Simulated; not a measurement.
# Ba3Y: single points about a listed cell, part 2 of 2

How do energy, forces, pressure and gap of Ba3Y change under random distortions, swapped elements, distortions that keep the symmetry, other functionals? Each case is one self-consistent run.

DFT PBEsol, scalar-relativistic, plane waves, PAW. Earlier steps stand in the parts before.

**5. Another functional, on a distorted cell: PBE**

The change: strain xx, yy, zz, yz, xz, xy = -0.7, -0.7, +0.8, +0.0, +0.0, +0.0 %.

input.yaml reads:

```yaml
crystal:
  lattice:
    - [-2.9350576191, 2.9350576191, 5.980795696]
    - [2.9350576191, -2.9350576191, 5.980795696]
    - [2.9350576191, 2.9350576191, -5.980795696]
  atoms:
    - { symbol: Ba, position: [0.75, 0.25, 0.5] }
    - { symbol: Ba, position: [0.25, 0.75, 0.5] }
    - { symbol: Ba, position: [0.5, 0.5, 0.0] }
    - { symbol: "Y", position: [0.0, 0.0, 0.0] }
basis:
  ecutwfc: 420
kpoints:
  mp_grid: { grid: [10, 10, 10] }
hamiltonian:
  xc: pbe
scf:
  occupations: { method: gaussian, width: 0.1 }
output:
  forces: true
  stress: true
  eigenvalues: true
```

Launch:

```bash
dft run input.yaml --threads 1 --pin off --max-ram 1331MiB --backend cpu --events-out ev --progress --plain --runs-dir out
```

Standard output:

```text
Warning: RAYON_NUM_THREADS=1 ignored (pool sized by the plan → 1); use --threads N
Engine: dft, aarch64-unknown-linux-gnu
Pseudopotentials: kind: paw
Pseudopotential: Ba, paw, valence charge 10, recommended cutoff 420 eV (normal), Ba.paw
Pseudopotential: Y, paw, valence charge 11, recommended cutoff 420 eV (normal), Y.paw
Functional definition: PBE
  parameter kappa = 0.804
  parameter beta = 0.06672455060314922
  exchange = pbe_x(kappa = kappa, mu = beta*pi^2/3)
  correlation = pbe_c(beta = beta)
Crystal: 4 atoms, lattice volume = 206.088 Å³
Basis set: ecut = 420 eV, 4019 PW (Γ), exchange–correlation on 100×100×100 points (8 copies of the dense FFT grid, shifted against one another)
Bands: 25, of which v1, the nominal top of the filled ones, is band 21 counted from 1 (20 counted from 0)
Symmetry: 16 space group operations
Space group: I4/mmm (ITA 139), of the structure as read, at distance tolerance 5.9e-5 Å
k-points: 102 of 1000
Non-local potential: Ba, projectors of the file, l = 0: 3, l = 1: 2, l = 2: 2, l = 3: 2
Non-local potential: Y, projectors of the file, l = 0: 3, l = 1: 2, l = 2: 2, l = 3: 1
PAW form: soft (Blöchl's): semilocal exchange-correlation on the pseudo side does not see the compensation charge
PAW one-centre angular grid: Ba, 194 points (default); XC on 64 Gauss nodes
PAW one-centre angular grid: Y, 590 points (default); XC on 64 Gauss nodes
Initial density: superposition of atomic densities (neutral atoms: chi_scale 0, normalization atom), corrected by the library's trained network
Initial wavefunctions: pseudopotential atomic-orbital guess
Functional: x = pbe(κ = 0.804, μ = 0.2195149727645171), c = pbe(β = 0.06672455060314922)
SCF iter   1: F=—  HF=-21696.400380 eV  |F-HF|=—  |Δ(HF+E_count)|=         —  Δρ=1.61e-3  dr2=1.37e-2  ethr=1.77e-3  ⟨swp⟩=7.2  Hψ=12785  notcnv=0
preconditioner: auto → Kerker (q_TF=auto, 2.085 Å⁻¹)  [metal: Δε(μ)=0.001 eV  Ē_g=1.428 eV  σ=0.100 eV  W_gap=0.01  n_scr=30 (ndim 8)  ℏωp=7.8 eV  f_vac=0.000  D(μ)=7.47/eV (n_scr^D=60)]
SCF iter   2: F=—  HF=-21696.400768 eV  |F-HF|=—  |Δ(HF+E_count)|=   3.88e-4  Δρ=8.71e-4  dr2=3.49e-3  ethr=3.34e-5  ⟨swp⟩=2.2  Hψ=4340  notcnv=0
SCF iter   3: F=—  HF=-21696.401291 eV  |F-HF|=—  |Δ(HF+E_count)|=   5.23e-4  Δρ=2.49e-4  dr2=2.71e-4  ethr=8.51e-6  ⟨swp⟩=2.0  Hψ=3033  notcnv=0
SCF iter   4: F=—  HF=-21696.401345 eV  |F-HF|=—  |Δ(HF+E_count)|=   5.40e-5  Δρ=5.07e-5  dr2=7.01e-6  ethr=6.61e-7  ⟨swp⟩=2.3  Hψ=4585  notcnv=0
SCF iter   5: F=—  HF=-21696.401315 eV  |F-HF|=—  |Δ(HF+E_count)|=   2.95e-5  Δρ=1.06e-5  dr2=2.82e-7  ethr=1.71e-8  ⟨swp⟩=2.0  Hψ=4701  notcnv=0
SCF iter   6: F=-21696.401316 eV  HF=-21696.401316 eV  |F-HF|=5.97e-9  |Δ(HF+E_count)|=   8.07e-8  Δρ=2.66e-6  dr2=2.86e-8  ethr=2.44e-10  ⟨swp⟩=8.0  Hψ=15045  notcnv=0
SCF 1 converged in 6 iterations: F = -21696.401316 eV  dr2 = 2.86e-8
SCF converged after 6 iterations
Free energy (F): -21696.401316 eV
Harris-Foulkes:  -21696.401316 eV  (|F-HF|=5.97e-9)
Internal energy: -21696.363788 eV  (E = F + TS)
E sigma→0 (E₀):  -21696.382552 eV
Entropy (-TS):   -0.037528 eV (-9.382 meV/atom)
Fermi energy:    6.967303 eV
--- Per-component energies (eV) ---
  E_band       = -369.195205
  E_kinetic    = 803.509604
  E_local      = -1757.184596  (includes V_loc(G=0)·N_el)
  E_nonlocal   = 222.206153
  E_hartree    = 561.055042
  E_xc         = -672.269847
  E_vxc        = -599.152432  (∫ρ·V_xc dr)
  E_paw        = -18503.022382  (= ΣΔE_a)
  E_vpaw       = -160.680679  (= ΣTr[D̂ρ^β])
  E_aug_tail   = -0.000003  (compensation charges beyond the density's cutoff)
  E_ewald      = -2350.657760
  E_smearing   = -0.037528  (= −TS)
  E_closure    = 0.000000  (closes the sum)
  Σ components = -21696.401316   (vs F -21696.401316, Δ=0.00e0)
--- Forces (eV/Å), atoms counted from 1 ---
  atom   1  Ba     0.00000000     0.00000000    -0.00000000
  atom   2  Ba    -0.00000000    -0.00000000     0.00000000
  atom   3  Ba     0.00000000     0.00000000     0.00000000
  atom   4  Y      0.00000000     0.00000000    -0.00000000
  max |Σ_I F_I| component: 1.73e-18 eV/Å
--- Stress (GPa, compression-positive) ---
        0.019058      -0.000000      -0.000000
       -0.000000       0.019058       0.000000
       -0.000000      -0.000000      -0.138675
  P = ⅓ Tr σ = -0.0335 GPa (-0.335 kbar)
--- Band table (eV; the first three rows and the last of 102) ---
  k-point 0: bands = ["-36.8694", "-21.5210", "-21.4351", "-21.4098", "-16.8143", "-16.8143", "-16.7946", "-7.0176", "-6.8998", "-6.8998", "-6.7213", "-6.7213", "-6.6068", "-6.4527", "-6.4349", "-6.4349", "3.7331", "5.8983", "6.5743", "6.5985", "6.7579", "7.5086", "7.5086", "7.5882", "7.5882"]
  k-point 1: bands = ["-36.8694", "-21.5173", "-21.4355", "-21.4130", "-16.8144", "-16.8142", "-16.7946", "-7.0286", "-6.8853", "-6.8575", "-6.7546", "-6.7274", "-6.5797", "-6.4824", "-6.4575", "-6.4298", "3.8695", "6.0162", "6.6761", "6.6774", "6.8383", "7.1800", "7.4139", "7.5911", "7.6440"]
  k-point 2: bands = ["-36.8694", "-21.5075", "-21.4368", "-21.4214", "-16.8146", "-16.8142", "-16.7945", "-7.0564", "-6.8441", "-6.8138", "-6.7519", "-6.7443", "-6.5932", "-6.5345", "-6.4744", "-6.4187", "4.2493", "6.3135", "6.5367", "6.9633", "6.9657", "6.9998", "7.0655", "7.7394", "7.8141"]
  k-point 101: bands = ["-36.8694", "-21.4785", "-21.4782", "-21.4100", "-16.8144", "-16.8144", "-16.7937", "-6.9867", "-6.9867", "-6.7765", "-6.7318", "-6.5920", "-6.5850", "-6.5850", "-6.4767", "-6.4767", "4.8505", "5.3739", "5.9180", "6.0114", "6.5671", "6.5671", "7.1716", "7.5733", "8.2526"]
```

Wall time 33 s (1 thread of an Arm CPU, shared host); peak memory 0.7 GiB.

**6. A change within the space group**

Against the listed cell: strain xx, yy, zz, yz, xz, xy = +2.8, +2.8, +4.3, +0.0, +0.0, +0.0 %.

input.yaml, as its differences from that of step 5:

```diff
@@ -2,5 +2,5 @@
   lattice:
-    - [-2.9350576191, 2.9350576191, 5.980795696]
-    - [2.9350576191, -2.9350576191, 5.980795696]
-    - [2.9350576191, 2.9350576191, -5.980795696]
+    - [-3.0373938544, 3.0373938544, 6.186223852]
+    - [3.0373938544, -3.0373938544, 6.186223852]
+    - [3.0373938544, 3.0373938544, -6.186223852]
   atoms:
@@ -15,3 +15,3 @@
 hamiltonian:
-  xc: pbe
+  xc: pbesol
 scf:
```

Launch:

```bash
dft run input.yaml --threads 1 --pin off --max-ram 1331MiB --backend cpu --events-out ev --progress --plain --runs-dir out
```

Standard output:

```text
Warning: RAYON_NUM_THREADS=1 ignored (pool sized by the plan → 1); use --threads N
[... 7 set-up lines as earlier in the session ...]
Crystal: 4 atoms, lattice volume = 228.291 Å³
Basis set: ecut = 420 eV, 4445 PW (Γ), exchange–correlation on 108×108×108 points (8 copies of the dense FFT grid, shifted against one another)
Bands: 25, of which v1, the nominal top of the filled ones, is band 21 counted from 1 (20 counted from 0)
[... 1 set-up line as earlier in the session ...]
Space group: I4/mmm (ITA 139), of the structure as read, at distance tolerance 6.1e-5 Å
k-points: 102 of 1000
[... 10 set-up lines as earlier in the session ...]
SCF iter   1: F=—  HF=-21381.820628 eV  |F-HF|=—  |Δ(HF+E_count)|=         —  Δρ=2.73e-3  dr2=5.71e-2  ethr=1.77e-3  ⟨swp⟩=7.4  Hψ=12949  notcnv=0
preconditioner: auto → Kerker (q_TF=auto, 2.049 Å⁻¹)  [metal: Δε(μ)=0.000 eV  Ē_g=1.395 eV  σ=0.100 eV  W_gap=0.00  n_scr=32 (ndim 8)  ℏωp=7.4 eV  f_vac=0.000  D(μ)=8.60/eV (n_scr^D=68)]
SCF iter   2: F=—  HF=-21381.815613 eV  |F-HF|=—  |Δ(HF+E_count)|=   5.01e-3  Δρ=1.26e-3  dr2=9.19e-3  ethr=1.39e-4  ⟨swp⟩=1.4  Hψ=3440  notcnv=0
SCF iter   3: F=—  HF=-21381.815673 eV  |F-HF|=—  |Δ(HF+E_count)|=   5.93e-5  Δρ=4.07e-4  dr2=6.02e-4  ethr=2.24e-5  ⟨swp⟩=2.0  Hψ=3057  notcnv=0
SCF iter   4: F=—  HF=-21381.815785 eV  |F-HF|=—  |Δ(HF+E_count)|=   1.12e-4  Δρ=1.55e-4  dr2=2.75e-4  ethr=1.47e-6  ⟨swp⟩=2.1  Hψ=4364  notcnv=0
SCF iter   5: F=—  HF=-21381.815750 eV  |F-HF|=—  |Δ(HF+E_count)|=   3.49e-5  Δρ=3.62e-5  dr2=7.76e-6  ethr=6.72e-7  ⟨swp⟩=2.0  Hψ=3141  notcnv=0
SCF iter   6: F=—  HF=-21381.815729 eV  |F-HF|=—  |Δ(HF+E_count)|=   2.06e-5  Δρ=7.27e-6  dr2=2.84e-7  ethr=1.89e-8  ⟨swp⟩=2.0  Hψ=3184  notcnv=0
SCF iter   7: F=-21381.815729 eV  HF=-21381.815729 eV  |F-HF|=7.93e-9  |Δ(HF+E_count)|=   3.57e-8  Δρ=1.58e-6  dr2=1.40e-8  ethr=2.44e-10  ⟨swp⟩=8.3  Hψ=14429  notcnv=0
SCF 1 converged in 7 iterations: F = -21381.815729 eV  dr2 = 1.40e-8
SCF converged after 7 iterations
Free energy (F): -21381.815729 eV
Harris-Foulkes:  -21381.815729 eV  (|F-HF|=7.93e-9)
Internal energy: -21381.772315 eV  (E = F + TS)
E sigma→0 (E₀):  -21381.794022 eV
Entropy (-TS):   -0.043414 eV (-10.854 meV/atom)
Fermi energy:    6.017011 eV
--- Per-component energies (eV) ---
  E_band       = -412.961414
  E_kinetic    = 799.279830
  E_local      = -1876.493277  (includes V_loc(G=0)·N_el)
  E_nonlocal   = 227.134410
  E_hartree    = 598.328312
  E_xc         = -664.035955
  E_vxc        = -594.133970  (∫ρ·V_xc dr)
  E_paw        = -18194.748940  (= ΣΔE_a)
  E_vpaw       = -165.402160  (= ΣTr[D̂ρ^β])
  E_aug_tail   = -0.000004  (compensation charges beyond the density's cutoff)
  E_ewald      = -2271.839764
  E_core_change = 0.603072  (= ΣΔE_core)
  E_smearing   = -0.043414  (= −TS)
  E_closure    = 0.000000  (closes the sum)
  Σ components = -21381.815729   (vs F -21381.815729, Δ=0.00e0)
--- Forces (eV/Å), atoms counted from 1 ---
  atom   1  Ba    -0.00000000    -0.00000000     0.00000000
  atom   2  Ba     0.00000000    -0.00000000     0.00000000
  atom   3  Ba    -0.00000000    -0.00000000     0.00000000
  atom   4  Y      0.00000000     0.00000000     0.00000000
  max |Σ_I F_I| component: 6.94e-18 eV/Å
--- Stress (GPa, compression-positive) ---
       -1.850055       0.000000       0.000000
        0.000000      -1.850055       0.000000
        0.000000       0.000000      -1.960759
  P = ⅓ Tr σ = -1.8870 GPa (-18.870 kbar)
--- Band table (eV; the first three rows and the last of 102) ---
  k-point 0: bands = ["-37.9892", "-22.6297", "-22.5729", "-22.5519", "-17.9334", "-17.9334", "-17.9162", "-8.0113", "-7.9202", "-7.9202", "-7.7909", "-7.7909", "-7.6995", "-7.5906", "-7.5758", "-7.5758", "2.8301", "5.0638", "5.7135", "5.7363", "5.8417", "6.4896", "6.4896", "6.5358", "6.5358"]
  k-point 1: bands = ["-37.9892", "-22.6275", "-22.5730", "-22.5540", "-17.9334", "-17.9334", "-17.9162", "-8.0191", "-7.9094", "-7.8885", "-7.8138", "-7.7950", "-7.6812", "-7.6102", "-7.5944", "-7.5722", "2.9513", "5.1699", "5.7972", "5.8008", "5.9065", "6.1649", "6.3702", "6.5640", "6.5871"]
  k-point 2: bands = ["-37.9892", "-22.6217", "-22.5731", "-22.5595", "-17.9336", "-17.9333", "-17.9162", "-8.0391", "-7.8787", "-7.8560", "-7.8118", "-7.8043", "-7.6913", "-7.6492", "-7.6073", "-7.5643", "3.2925", "5.4337", "5.5803", "5.9793", "6.0057", "6.0408", "6.0876", "6.6883", "6.7651"]
  k-point 101: bands = ["-37.9892", "-22.6064", "-22.5964", "-22.5520", "-17.9334", "-17.9334", "-17.9159", "-7.9859", "-7.9859", "-7.8374", "-7.7880", "-7.6903", "-7.6903", "-7.6903", "-7.6067", "-7.6067", "3.8690", "4.3435", "5.0719", "5.1812", "5.7124", "5.7124", "6.2438", "6.6454", "7.1902"]
```

Run time: 39 s. Hardware: 1 thread of an Arm CPU, shared host; peak memory 0.76 GiB.

**7. Results**

What follows sums up all 2 parts.

```
step                                                case  energy (meV/atom)  pressure (GPa)  largest force (eV/Å)  gap on the mesh (eV)
   2              random moves and strain, cell strained               +0.0             0.1                  0.10                  0.00
   4  substitution of an element, cell strained: Ba → Ca                n/a            -1.2                  0.00                  0.00
   5        another functional, on a distorted cell: PBE                n/a             0.0                  0.00                  0.00
   6                     a change within the space group             +68.0*            -1.9                  0.00                  0.00
```

Energies are counted from step 2, with the smearing taken to zero; a star marks another k mesh, which can shift energies by itself, so starred rows don't rank against the others. Other atoms or functionals have another zero of energy (n/a). A gap of 0.00 means none on the mesh at this level.

What this shows: Among the distorted cells of the listed formula and level the largest force, 0.10 eV/Å, acts on Ba2 in step 2. The distorted cells of the listed formula and level show no gap on the mesh.
